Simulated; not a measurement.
# C2H4BClS: single points with varied inputs

How do the results and run time of C2H4BClS respond when the settings are drawn wide?

Program: an electronic-structure code, Gaussian basis. Level of theory: the settings change from run to run. These are calculated values, not measurements.

### Step 1. The geometry

An earlier PBE0-D4 in a triple-zeta def2 set relaxation fixed the geometry.

SMILES `SB1CC1Cl`, 9 atoms, charge 0, spin multiplicity 1.

Atoms are counted from 1 here; the program's logs count them from 0.

Bond lengths: S1–B2 1.744 Å, S1–H6 1.347 Å, B2–C3 1.528 Å, B2–C4 1.530 Å, C3–C4 1.531 Å, C3–H7 1.087 Å, C3–H8 1.086 Å, C4–Cl5 1.761 Å, C4–H9 1.084 Å. Angles: B2–S1–H6 98.1°, S1–B2–C3 148.0°, S1–B2–C4 151.2°, C3–B2–C4 60.1°, B2–C3–C4 60.0°, B2–C3–H7 117.4°, B2–C3–H8 122.8°, C4–C3–H7 117.7°, C4–C3–H8 115.5°, H7–C3–H8 113.2°, B2–C4–C3 59.9°, B2–C4–Cl5 119.6°, B2–C4–H9 121.8°, C3–C4–Cl5 119.2°, C3–C4–H9 116.1°, Cl5–C4–H9 111.3°.

### Step 2. wB97X/cc-pVTZ

Options: a point charge of -1.00 e beside it, the search for lower states set to light.

in.yaml

```yaml
crystal:
  periodic: [false, false, false]
  atoms:
    - {symbol: S, position_ang: [-1.080039, 0.453897, 2.081998]}
    - {symbol: B, position_ang: [-0.251010, -0.028037, 0.625491]}
    - {symbol: C, position_ang: [1.014646, -0.590241, -0.018955]}
    - {symbol: C, position_ang: [-0.103692, -0.023781, -0.897155]}
    - {symbol: Cl, position_ang: [0.155366, 1.498802, -1.742253]}
    - {symbol: H, position_ang: [-2.146134, 1.042029, 1.506453]}
    - {symbol: H, position_ang: [1.926514, -0.005747, 0.076388]}
    - {symbol: H, position_ang: [1.197817, -1.655203, -0.125022]}
    - {symbol: H, position_ang: [-0.624965, -0.738020, -1.524045]}
basis:
  gaussian: {orbitals: cc-pVTZ, point_charges: [{charge: -1.00, position_ang: [5.286, 0.619, -0.585]}]}
hamiltonian: {xc: {name: wB97X}}
scf: {lower_state_search: light}
output: {forces: true}
```

Started as:

```
$ dft run in.yaml --threads 4 --pin off --events-out ev --progress --plain --max-ram 10444MiB
```

The log of the run, shortened:

```text
Functional definition: wB97X
  name "wB97X"
  cite "Chai & Head-Gordon, J. Chem. Phys. 128, 084106 (2008) doi:10.1063/1.2834918"
  cite "Becke, J. Chem. Phys. 107, 8554 (1997) doi:10.1063/1.475007"
[...]
  # The coefficients of nought are those of the uniform gas.
[...]
      + exact_x_lr(omega)
[...]
      + integral(e_c_pw_opposite_spin*poly(b97_u_opposite, 1, cos1, cos2, cos3, cos4))
1340 factors; their error is unknown
287 factors; integrals over basis functions are off by at most 1.7e-5 eV
[...]
mean field -26174.31547523 eV, -961.8883521265 hartree, gradient 6.6e-5 eV, S^2 0.000000; 0 other end points of the search recorded, 0 dependent functions left out
[...]
reference -26174.31544418 eV, -961.8883509852 hartree; 27, 27 occupied and 187, 187 virtual orbitals, 1340 factors
Total energy: -26174.31544418 eV, -961.8883509852 hartree
Atom 0 at    -1.080039     0.453897     2.081998 Å, force    -0.321083     0.149499     0.225615 eV/Å
Atom 1 at    -0.251010    -0.028037     0.625491 Å, force     0.399065    -0.186623    -0.272020 eV/Å
Atom 2 at     1.014646    -0.590241    -0.018955 Å, force    -0.094753     0.014368     0.109724 eV/Å
Atom 3 at    -0.103692    -0.023781    -0.897155 Å, force    -0.081548    -0.149061    -0.070286 eV/Å
Atom 4 at     0.155366     1.498802    -1.742253 Å, force    -0.045838     0.115368    -0.085361 eV/Å
Atom 5 at    -2.146134     1.042029     1.506453 Å, force     0.075327    -0.030106     0.068244 eV/Å
Atom 6 at     1.926514    -0.005747     0.076388 Å, force     0.111550    -0.032635    -0.056079 eV/Å
Atom 7 at     1.197817    -1.655203    -0.125022 Å, force     0.015897     0.109540    -0.018603 eV/Å
Atom 8 at    -0.624965    -0.738020    -1.524045 Å, force     0.037318     0.054210     0.054147 eV/Å
Dipole moment:     0.139854    -0.273189     0.069039 e Å
```

Wall time 8.5 s (4 threads of Arm Neoverse V2, shared host); peak memory 0.71 GiB.

Largest force 0.518 eV/Å, dipole 1.51 D.

### Step 3. wPBEh/STO-3G

Set apart from the defaults: atoms shaken by 0.08 Å.

in.yaml

```yaml
crystal:
  periodic: [false, false, false]
  atoms:
    - {symbol: S, position_ang: [-1.004206, 0.474701, 2.114610]}
    - {symbol: B, position_ang: [-0.142344, 0.047774, 0.619435]}
    - {symbol: C, position_ang: [1.031529, -0.717582, -0.042364]}
    - {symbol: C, position_ang: [-0.039378, 0.232468, -0.956120]}
    - {symbol: Cl, position_ang: [0.208561, 1.504001, -1.736462]}
    - {symbol: H, position_ang: [-2.111714, 1.078512, 1.516269]}
    - {symbol: H, position_ang: [1.864161, 0.041533, 0.091956]}
    - {symbol: H, position_ang: [1.221547, -1.740409, -0.178191]}
    - {symbol: H, position_ang: [-0.542123, -0.699088, -1.544642]}
basis:
  gaussian: {orbitals: STO-3G}
hamiltonian: {xc: {name: wPBEh}}
output: {forces: true}
```

Launched as before.

The log of the run, shortened:

```text
Functional definition: wPBEh
  name "wPBEh"
  cite "Heyd, Scuseria & Ernzerhof, J. Chem. Phys. 118, 8207 (2003) doi:10.1063/1.1564060"
  cite "Krukau, Vydrov, Izmaylov & Scuseria, J. Chem. Phys. 125, 224106 (2006) doi:10.1063/1.2404663"
  cite "Heyd & Scuseria, J. Chem. Phys. 120, 7274 (2004) doi:10.1063/1.1668634"
  cite "Ernzerhof & Perdew, J. Chem. Phys. 109, 3313 (1998) doi:10.1063/1.476928"
  cite "Perdew, Burke & Ernzerhof, Phys. Rev. Lett. 77, 3865 (1996) doi:10.1103/PhysRevLett.77.3865"
  parent pbe
[...]
457 factors; integrals over basis functions are off by at most 7.9e-5 eV
74 factors; integrals over basis functions are off by at most 2.0e-7 eV
[...]
mean field -25870.63243309 eV, -950.7282061715 hartree, gradient 1.9e-5 eV, S^2 0.000000; 0 other end points of the search recorded, 0 dependent functions left out
[...]
reference -25870.63245496 eV, -950.7282069754 hartree; 27, 27 occupied and 10, 10 virtual orbitals, 457 factors
Total energy: -25870.63245496 eV, -950.7282069754 hartree
Atom 0 at    -1.004206     0.474701     2.114610 Å, force    -0.062987    -0.151733    -1.587226 eV/Å
Atom 1 at    -0.142344     0.047774     0.619435 Å, force    -1.245602    -0.631273    -0.415773 eV/Å
Atom 2 at     1.031529    -0.717582    -0.042364 Å, force    -0.580303     7.527073     0.105773 eV/Å
Atom 3 at    -0.039378     0.232468    -0.956120 Å, force    -3.288673   -18.834710     8.717001 eV/Å
Atom 4 at     0.208561     1.504001    -1.736462 Å, force     3.092209    12.928101    -8.121829 eV/Å
Atom 5 at    -2.111714     1.078512     1.516269 Å, force     1.022222    -0.226544     0.344219 eV/Å
Atom 6 at     1.864161     0.041533     0.091956 Å, force     0.223840    -1.997945     0.149528 eV/Å
Atom 7 at     1.221547    -1.740409    -0.178191 Å, force     0.409920    -1.777652    -0.629212 eV/Å
Atom 8 at    -0.542123    -0.699088    -1.544642 Å, force     0.429375     3.164684     1.437518 eV/Å
Dipole moment:    -0.211996    -0.109236     0.253068 e Å
```

It took 0.65 s on 4 threads of Arm Neoverse V2, shared host.

Largest force 21.013 eV/Å, dipole 1.67 D.

### Step 4. SPW92/def2-SVP

Options: coordinates scaled by 0.96, finite nuclei.

in.yaml

```yaml
crystal:
  periodic: [false, false, false]
  atoms:
    - {symbol: S, position_ang: [-1.036837, 0.435741, 1.998718]}
    - {symbol: B, position_ang: [-0.240970, -0.026915, 0.600472]}
    - {symbol: C, position_ang: [0.974060, -0.566631, -0.018196]}
    - {symbol: C, position_ang: [-0.099544, -0.022830, -0.861269]}
    - {symbol: Cl, position_ang: [0.149151, 1.438850, -1.672563]}
    - {symbol: H, position_ang: [-2.060289, 1.000347, 1.446195]}
    - {symbol: H, position_ang: [1.849453, -0.005517, 0.073333]}
    - {symbol: H, position_ang: [1.149904, -1.588995, -0.120021]}
    - {symbol: H, position_ang: [-0.599967, -0.708499, -1.463083]}
basis:
  gaussian: {orbitals: def2-SVP, nuclear_model: gaussian}
hamiltonian: {xc: {name: SPW92}}
```

Launched as before.

The log of the run:

```text
Functional definition: SPW92
  name "SPW92"
  cite "Dirac, Proc. Camb. Phil. Soc. 26, 376 (1930) doi:10.1017/S0305004100016108"
  cite "Slater, Phys. Rev. 81, 385 (1951) doi:10.1103/PhysRev.81.385"
  cite "Perdew & Wang, Phys. Rev. B 45, 13244 (1992) doi:10.1103/PhysRevB.45.13244"
  exchange = slater_x
  correlation = pw_c
1102 factors; their error is unknown
mean field evaluation 1: about -26043.6475 eV, gradient 7.4e1 eV
mean field evaluation 2: about -25962.0041 eV, gradient 1.6e2 eV
mean field evaluation 4: about -26057.1155 eV, gradient 1.5e1 eV
mean field evaluation 8: about -26057.7742 eV, gradient 2.6e-1 eV
mean field evaluation 16: about -26057.7162 eV, gradient 5.3e-5 eV
mean field -26057.71623903 eV, -957.6034092299 hartree, gradient 5.8e-5 eV, S^2 0.000000; 0 other end points of the search recorded, 0 dependent functions left out
reference -26057.71626811 eV, -957.6034102985 hartree; 27, 27 occupied and 71, 71 virtual orbitals, 1102 factors
Total energy: -26057.71626811 eV, -957.6034102985 hartree
```

Run time: 0.5 s. Hardware: 4 threads of Arm Neoverse V2, shared host.

### Step 5. PBEsol/def2-TZVPP

Options: a grid of angular degree 23, high accuracy, the search for lower states set to light.

in.yaml

```yaml
crystal:
  periodic: [false, false, false]
  atoms:
    - {symbol: S, position_ang: [-1.080039, 0.453897, 2.081998]}
    - {symbol: B, position_ang: [-0.251010, -0.028037, 0.625491]}
    - {symbol: C, position_ang: [1.014646, -0.590241, -0.018955]}
    - {symbol: C, position_ang: [-0.103692, -0.023781, -0.897155]}
    - {symbol: Cl, position_ang: [0.155366, 1.498802, -1.742253]}
    - {symbol: H, position_ang: [-2.146134, 1.042029, 1.506453]}
    - {symbol: H, position_ang: [1.926514, -0.005747, 0.076388]}
    - {symbol: H, position_ang: [1.197817, -1.655203, -0.125022]}
    - {symbol: H, position_ang: [-0.624965, -0.738020, -1.524045]}
basis:
  gaussian: {orbitals: def2-TZVPP, final_grid: {core_spheres: 8, valence_spheres: 7, degree: 23}}
hamiltonian: {xc: {name: PBEsol}}
accuracy: high
scf: {lower_state_search: light}
```

The command is unchanged.

The log of the run:

```text
Functional definition: PBEsol
  name "PBEsol"
  cite "Perdew et al., Phys. Rev. Lett. 100, 136406 (2008) doi:10.1103/PhysRevLett.100.136406"
  cite "Perdew, Burke & Ernzerhof, Phys. Rev. Lett. 77, 3865 (1996) doi:10.1103/PhysRevLett.77.3865"
  parent pbesol
  exchange = pbesol_x
  correlation = pbesol_c
3943 factors; integrals over basis functions are off by at most 8.8e-9 eV
mean field evaluation 1: about -26096.9276 eV, gradient 8.0e1 eV
mean field evaluation 2: about -25981.0958 eV, gradient 1.9e2 eV
mean field evaluation 4: about -26111.3080 eV, gradient 2.3e1 eV
mean field evaluation 8: about -26112.6315 eV, gradient 5.0e-1 eV
mean field evaluation 16: about -26112.6236 eV, gradient 7.8e-4 eV
mean field -26112.62358454 eV, -959.6212169597 hartree, gradient 6.5e-8 eV, S^2 0.000000; 0 other end points of the search recorded, 0 dependent functions left out
reference -26112.62358827 eV, -959.6212170971 hartree; 27, 27 occupied and 206, 206 virtual orbitals, 3943 factors
Total energy: -26112.62358827 eV, -959.6212170971 hartree
```

Run time: 9 s. Hardware: 4 threads of Arm Neoverse V2, shared host; peak memory 1.2 GiB.

### Step 6. r2SCAN0/6-31++G**

Changes to in.yaml since step 5:

```diff
@@ -13,5 +13,3 @@
 basis:
-  gaussian: {orbitals: def2-TZVPP, final_grid: {core_spheres: 8, valence_spheres: 7, degree: 23}}
-hamiltonian: {xc: {name: PBEsol}}
-accuracy: high
-scf: {lower_state_search: light}
+  gaussian: {orbitals: "6-31++G**"}
+hamiltonian: {xc: {name: r2SCAN0}}
```

Launched as before.

The log of the run, shortened:

```text
Functional definition: r2SCAN0
  name "r2SCAN0"
  cite "Bursch, Neugebauer, Ehlert & Grimme, J. Chem. Phys. 156, 134105 (2022) doi:10.1063/5.0086040"
  cite "Furness, Kaplan, Ning, Perdew & Sun, J. Phys. Chem. Lett. 11, 8208 (2020) doi:10.1021/acs.jpclett.0c02405"
  cite "Furness, Kaplan, Ning, Perdew & Sun, J. Phys. Chem. Lett. 11, 9248 (2020) doi:10.1021/acs.jpclett.0c03077"
  parent r2scan
[...]
1353 factors; their error is unknown
[...]
mean field -26168.65623212 eV, -961.6803787782 hartree, gradient 5.4e-5 eV, S^2 0.000000; 0 other end points of the search recorded, 0 dependent functions left out
reference -26168.65625747 eV, -961.6803797099 hartree; 27, 27 occupied and 100, 100 virtual orbitals, 1353 factors
Total energy: -26168.65625747 eV, -961.6803797099 hartree
```

It took 2.5 s on 4 threads of Arm Neoverse V2, shared host; peak memory 0.27 GiB.

### Step 7. B2PLYP/cc-pVTZ-DK

This run has charge +1, multiplicity 2, finite nuclei, the search for lower states set to full.

Changes to in.yaml since step 6:

```diff
@@ -13,3 +13,7 @@
 basis:
-  gaussian: {orbitals: "6-31++G**"}
-hamiltonian: {xc: {name: r2SCAN0}}
+  gaussian: {orbitals: cc-pVTZ-DK, nuclear_model: gaussian}
+total_charge: 1
+magnetization: {spin_polarized: true, initial_magnetization: 1}
+hamiltonian: {xc: {name: B2PLYP}}
+scf: {lower_state_search: full}
+output: {forces: true}
```

Same command.

The log of the run, shortened:

```text
Functional definition: B2PLYP
  name "B2PLYP"
  cite "Grimme, J. Chem. Phys. 124, 034108 (2006) doi:10.1063/1.2148954"
  cite "Becke, Phys. Rev. A 38, 3098 (1988) doi:10.1103/PhysRevA.38.3098"
  cite "Lee, Yang & Parr, Phys. Rev. B 37, 785 (1988) doi:10.1103/PhysRevB.37.785"
[...]
1225 factors; integrals over basis functions are off by at most 1.2e-3 eV
[...]
mean field -26218.16727717 eV, -963.4998761241 hartree, gradient 9.3e-6 eV, S^2 0.759721; 6 other end points of the search recorded, 0 dependent functions left out
13 core orbitals not correlated: weight in the atoms' cores, before any rotation towards them, 1.000 or more for the frozen orbitals, at most 0.000 for the correlated occupied ones
reference -26218.16744620 eV, -963.4998823356 hartree; 14, 13 occupied and 187, 188 virtual orbitals, 1225 factors
second order -26.00959945 eV of doubles, -0.00000000 eV of singles
[...]
Total energy: -26225.19003805 eV, -963.7579578261 hartree
Relativity: scalar
Atom 0 at    -1.080039     0.453897     2.081998 Å, force     0.140519    -0.258933    -0.734412 eV/Å
Atom 1 at    -0.251010    -0.028037     0.625491 Å, force    -0.209730     0.146788     4.295226 eV/Å
Atom 2 at     1.014646    -0.590241    -0.018955 Å, force    -0.480585     0.431726    -0.599419 eV/Å
Atom 3 at    -0.103692    -0.023781    -0.897155 Å, force     2.442687     0.114603    -4.234441 eV/Å
Atom 4 at     0.155366     1.498802    -1.742253 Å, force    -0.551060    -0.905001     0.874120 eV/Å
Atom 5 at    -2.146134     1.042029     1.506453 Å, force    -0.044467     0.133670    -0.019135 eV/Å
Atom 6 at     1.926514    -0.005747     0.076388 Å, force    -0.251493     0.278157     0.122455 eV/Å
Atom 7 at     1.197817    -1.655203    -0.125022 Å, force    -0.463519    -0.065333     0.013396 eV/Å
Atom 8 at    -0.624965    -0.738020    -1.524045 Å, force    -0.582352     0.124322     0.282211 eV/Å
Dipole moment:    -0.064536    -0.302622    -0.052593 e Å
```

It took 43 s on 4 threads of Arm Neoverse V2, shared host; peak memory 1.1 GiB.

Largest force 4.890 eV/Å, ⟨S²⟩ 0.760.

### Step 8. wB97X/6-31++G**

Set apart from the defaults: charge -1, multiplicity 2, restricted open-shell orbitals.

Changes to in.yaml since step 7:

```diff
@@ -13,7 +13,6 @@
 basis:
-  gaussian: {orbitals: cc-pVTZ-DK, nuclear_model: gaussian}
-total_charge: 1
-magnetization: {spin_polarized: true, initial_magnetization: 1}
-hamiltonian: {xc: {name: B2PLYP}}
-scf: {lower_state_search: full}
+  gaussian: {orbitals: "6-31++G**"}
+total_charge: -1
+magnetization: {spin_polarized: false, initial_magnetization: 1}
+hamiltonian: {xc: {name: wB97X}}
 output: {forces: true}
```

The command is unchanged.

The log of the run, shortened:

```text
Functional definition: wB97X
  name "wB97X"
  cite "Chai & Head-Gordon, J. Chem. Phys. 128, 084106 (2008) doi:10.1063/1.2834918"
  cite "Becke, J. Chem. Phys. 107, 8554 (1997) doi:10.1063/1.475007"
[...]
  # The coefficients of nought are those of the uniform gas.
[...]
      + exact_x_lr(omega)
[...]
      + integral(e_c_pw_opposite_spin*poly(b97_u_opposite, 1, cos1, cos2, cos3, cos4))
1123 factors; integrals over basis functions are off by at most 1.2e-3 eV
316 factors; integrals over basis functions are off by at most 2.2e-5 eV
[...]
mean field -26171.04470056 eV, -961.7681533745 hartree, gradient 4.0e-5 eV, S^2 0.750000; 6 other end points of the search recorded, 0 dependent functions left out
[...]
reference -26171.04467306 eV, -961.7681523638 hartree; 28, 27 occupied and 99, 100 virtual orbitals, 1123 factors
Total energy: -26171.04467306 eV, -961.7681523638 hartree
Atom 0 at    -1.080039     0.453897     2.081998 Å, force    -1.136747     0.747756     1.713689 eV/Å
Atom 1 at    -0.251010    -0.028037     0.625491 Å, force     0.295473    -0.911975    -1.820347 eV/Å
Atom 2 at     1.014646    -0.590241    -0.018955 Å, force     0.125117     0.183689     0.257541 eV/Å
Atom 3 at    -0.103692    -0.023781    -0.897155 Å, force    -0.625796    -1.154542     2.195301 eV/Å
Atom 4 at     0.155366     1.498802    -1.742253 Å, force     0.450049     1.567373    -1.407717 eV/Å
Atom 5 at    -2.146134     1.042029     1.506453 Å, force     0.038274    -0.032921     0.130151 eV/Å
Atom 6 at     1.926514    -0.005747     0.076388 Å, force     0.535250     0.119709    -0.370526 eV/Å
Atom 7 at     1.197817    -1.655203    -0.125022 Å, force     0.343956    -0.558993    -0.096874 eV/Å
Atom 8 at    -0.624965    -0.738020    -1.524045 Å, force    -0.025576     0.039904    -0.601217 eV/Å
Dipole moment:    -0.168044     0.076767    -0.139430 e Å
```

It took 11 s on 4 threads of Arm Neoverse V2, shared host; peak memory 0.59 GiB.

Largest force 2.558 eV/Å.

### Step 9. B97/6-31++G**

Set apart from the defaults: coordinates scaled by 1.12, density fitting with cc-pVTZ-jkfit, a grid of angular degree 11.

in.yaml

```yaml
crystal:
  periodic: [false, false, false]
  atoms:
    - {symbol: S, position_ang: [-1.209644, 0.508364, 2.331838]}
    - {symbol: B, position_ang: [-0.281132, -0.031401, 0.700550]}
    - {symbol: C, position_ang: [1.136403, -0.661070, -0.021229]}
    - {symbol: C, position_ang: [-0.116135, -0.026635, -1.004814]}
    - {symbol: Cl, position_ang: [0.174009, 1.678658, -1.951323]}
    - {symbol: H, position_ang: [-2.403670, 1.167072, 1.687227]}
    - {symbol: H, position_ang: [2.157695, -0.006436, 0.085555]}
    - {symbol: H, position_ang: [1.341555, -1.853828, -0.140024]}
    - {symbol: H, position_ang: [-0.699961, -0.826582, -1.706931]}
basis:
  gaussian: {orbitals: "6-31++G**", fitting: {mean_field: cc-pVTZ-jkfit}, final_grid: {core_spheres: 5, valence_spheres: 4, degree: 11}}
hamiltonian: {xc: {name: B97}}
```

Same command.

The log of the run, shortened:

```text
Functional definition: B97
  name "B97"
  cite "Becke, J. Chem. Phys. 107, 8554 (1997) doi:10.1063/1.475007"
[...]
      + integral(e_c_pw_opposite_spin*poly(b97_u_opposite, cos0, cos1, cos2))
599 factors; integrals over basis functions are off by at most 2.8e-1 eV
[...]
mean field -26166.23280164 eV, -961.5913193507 hartree, gradient 5.1e-5 eV, S^2 0.000000; 0 other end points of the search recorded, 0 dependent functions left out
reference -26166.23285801 eV, -961.5913214221 hartree; 27, 27 occupied and 100, 100 virtual orbitals, 599 factors
Total energy: -26166.23285801 eV, -961.5913214221 hartree
```

Run time: 0.8 s. Hardware: 4 threads of Arm Neoverse V2, shared host.

### Step 10. CCSD/def2-TZVPD

Set apart from the defaults: atoms shaken by 0.15 Å, the search for lower states set to off.

in.yaml

```yaml
crystal:
  periodic: [false, false, false]
  atoms:
    - {symbol: S, position_ang: [-0.959965, 0.356108, 2.295169]}
    - {symbol: B, position_ang: [-0.150269, 0.084046, 0.839130]}
    - {symbol: C, position_ang: [1.151598, -0.616534, -0.075351]}
    - {symbol: C, position_ang: [-0.180629, -0.098380, -1.096745]}
    - {symbol: Cl, position_ang: [0.318247, 1.541878, -1.741176]}
    - {symbol: H, position_ang: [-2.070884, 0.954025, 1.420526]}
    - {symbol: H, position_ang: [1.939203, -0.187333, 0.117896]}
    - {symbol: H, position_ang: [1.335575, -1.673830, -0.029629]}
    - {symbol: H, position_ang: [-0.627921, -0.633297, -1.443138]}
basis:
  gaussian: {orbitals: def2-TZVPD}
hamiltonian: {xc: {name: HF}}
correlation: {method: ccsd}
scf: {lower_state_search: off}
```

The command is unchanged.

The log of the run, shortened:

```text
Functional definition: HF
  name "HF"
  cite "Fock, Z. Phys. 61, 126 (1930) doi:10.1007/BF01340294"
  parent pbe
[...]
1546 factors; integrals over basis functions are off by at most 1.0e-3 eV
[...]
mean field -26110.94138401 eV, -959.5593972307 hartree, gradient 1.5e-6 eV, S^2 0.000000; 0 other end points of the search recorded, 0 dependent functions left out
13 core orbitals not correlated: weight in the atoms' cores, before any rotation towards them, 1.000 or more for the frozen orbitals, at most 0.000 for the correlated occupied ones
reference -26110.94138401 eV, -959.5593972307 hartree; 14, 14 occupied and 212, 212 virtual orbitals, 1546 factors
second order -21.50071061 eV of doubles, -0.00000000 eV of singles
cycle   1  -22.23687153 eV  change   -7.4e-1 eV  update   1.1e-1
[...]
cycle  12  -22.97146202 eV  change   -1.6e-5 eV  update   1.2e-5
Total energy: -26133.91284603 eV, -960.4035828893 hartree
Checks for a lower state left out: stability, starts, cluster_reference, orbital_swaps, neighbouring_geometries, increment
```

It took 35 s on 4 threads of Arm Neoverse V2, shared host; peak memory 4.5 GiB.

T1 0.014.

### Step 11. All runs side by side

```
            level  charge  multiplicity               geometry  functions  energy (eV)    time
    wB97X/cc-pVTZ       0             1  relaxed, point charge        214   -26174.315   8.5 s
     wPBEh/STO-3G       0             1                 shaken         37   -25870.632  0.65 s
   SPW92/def2-SVP       0             1                 scaled         98   -26057.716   0.5 s
PBEsol/def2-TZVPP       0             1                relaxed        233   -26112.624     9 s
r2SCAN0/6-31++G**       0             1                relaxed        127   -26168.656   2.5 s
B2PLYP/cc-pVTZ-DK       1             2                relaxed        214   -26225.190    43 s
  wB97X/6-31++G**      -1             2                relaxed        127   -26171.045    11 s
    B97/6-31++G**       0             1                 scaled        127   -26166.233   0.8 s
  CCSD/def2-TZVPD       0             1                 shaken        239   -26133.913    35 s
```

### Step 12. Summary of results

| quantity | value |
| --- | --- |
| runs | 9 |
| quickest | SPW92/def2-SVP, 0.5 s |
| slowest | B2PLYP/cc-pVTZ-DK, 43 s |
| spread of total energies, same state and geometry | 56.0 eV |

**Reading.** B2PLYP/cc-pVTZ-DK took 85 times as long as SPW92/def2-SVP. The jobs differ in tasks and options as well as level. 
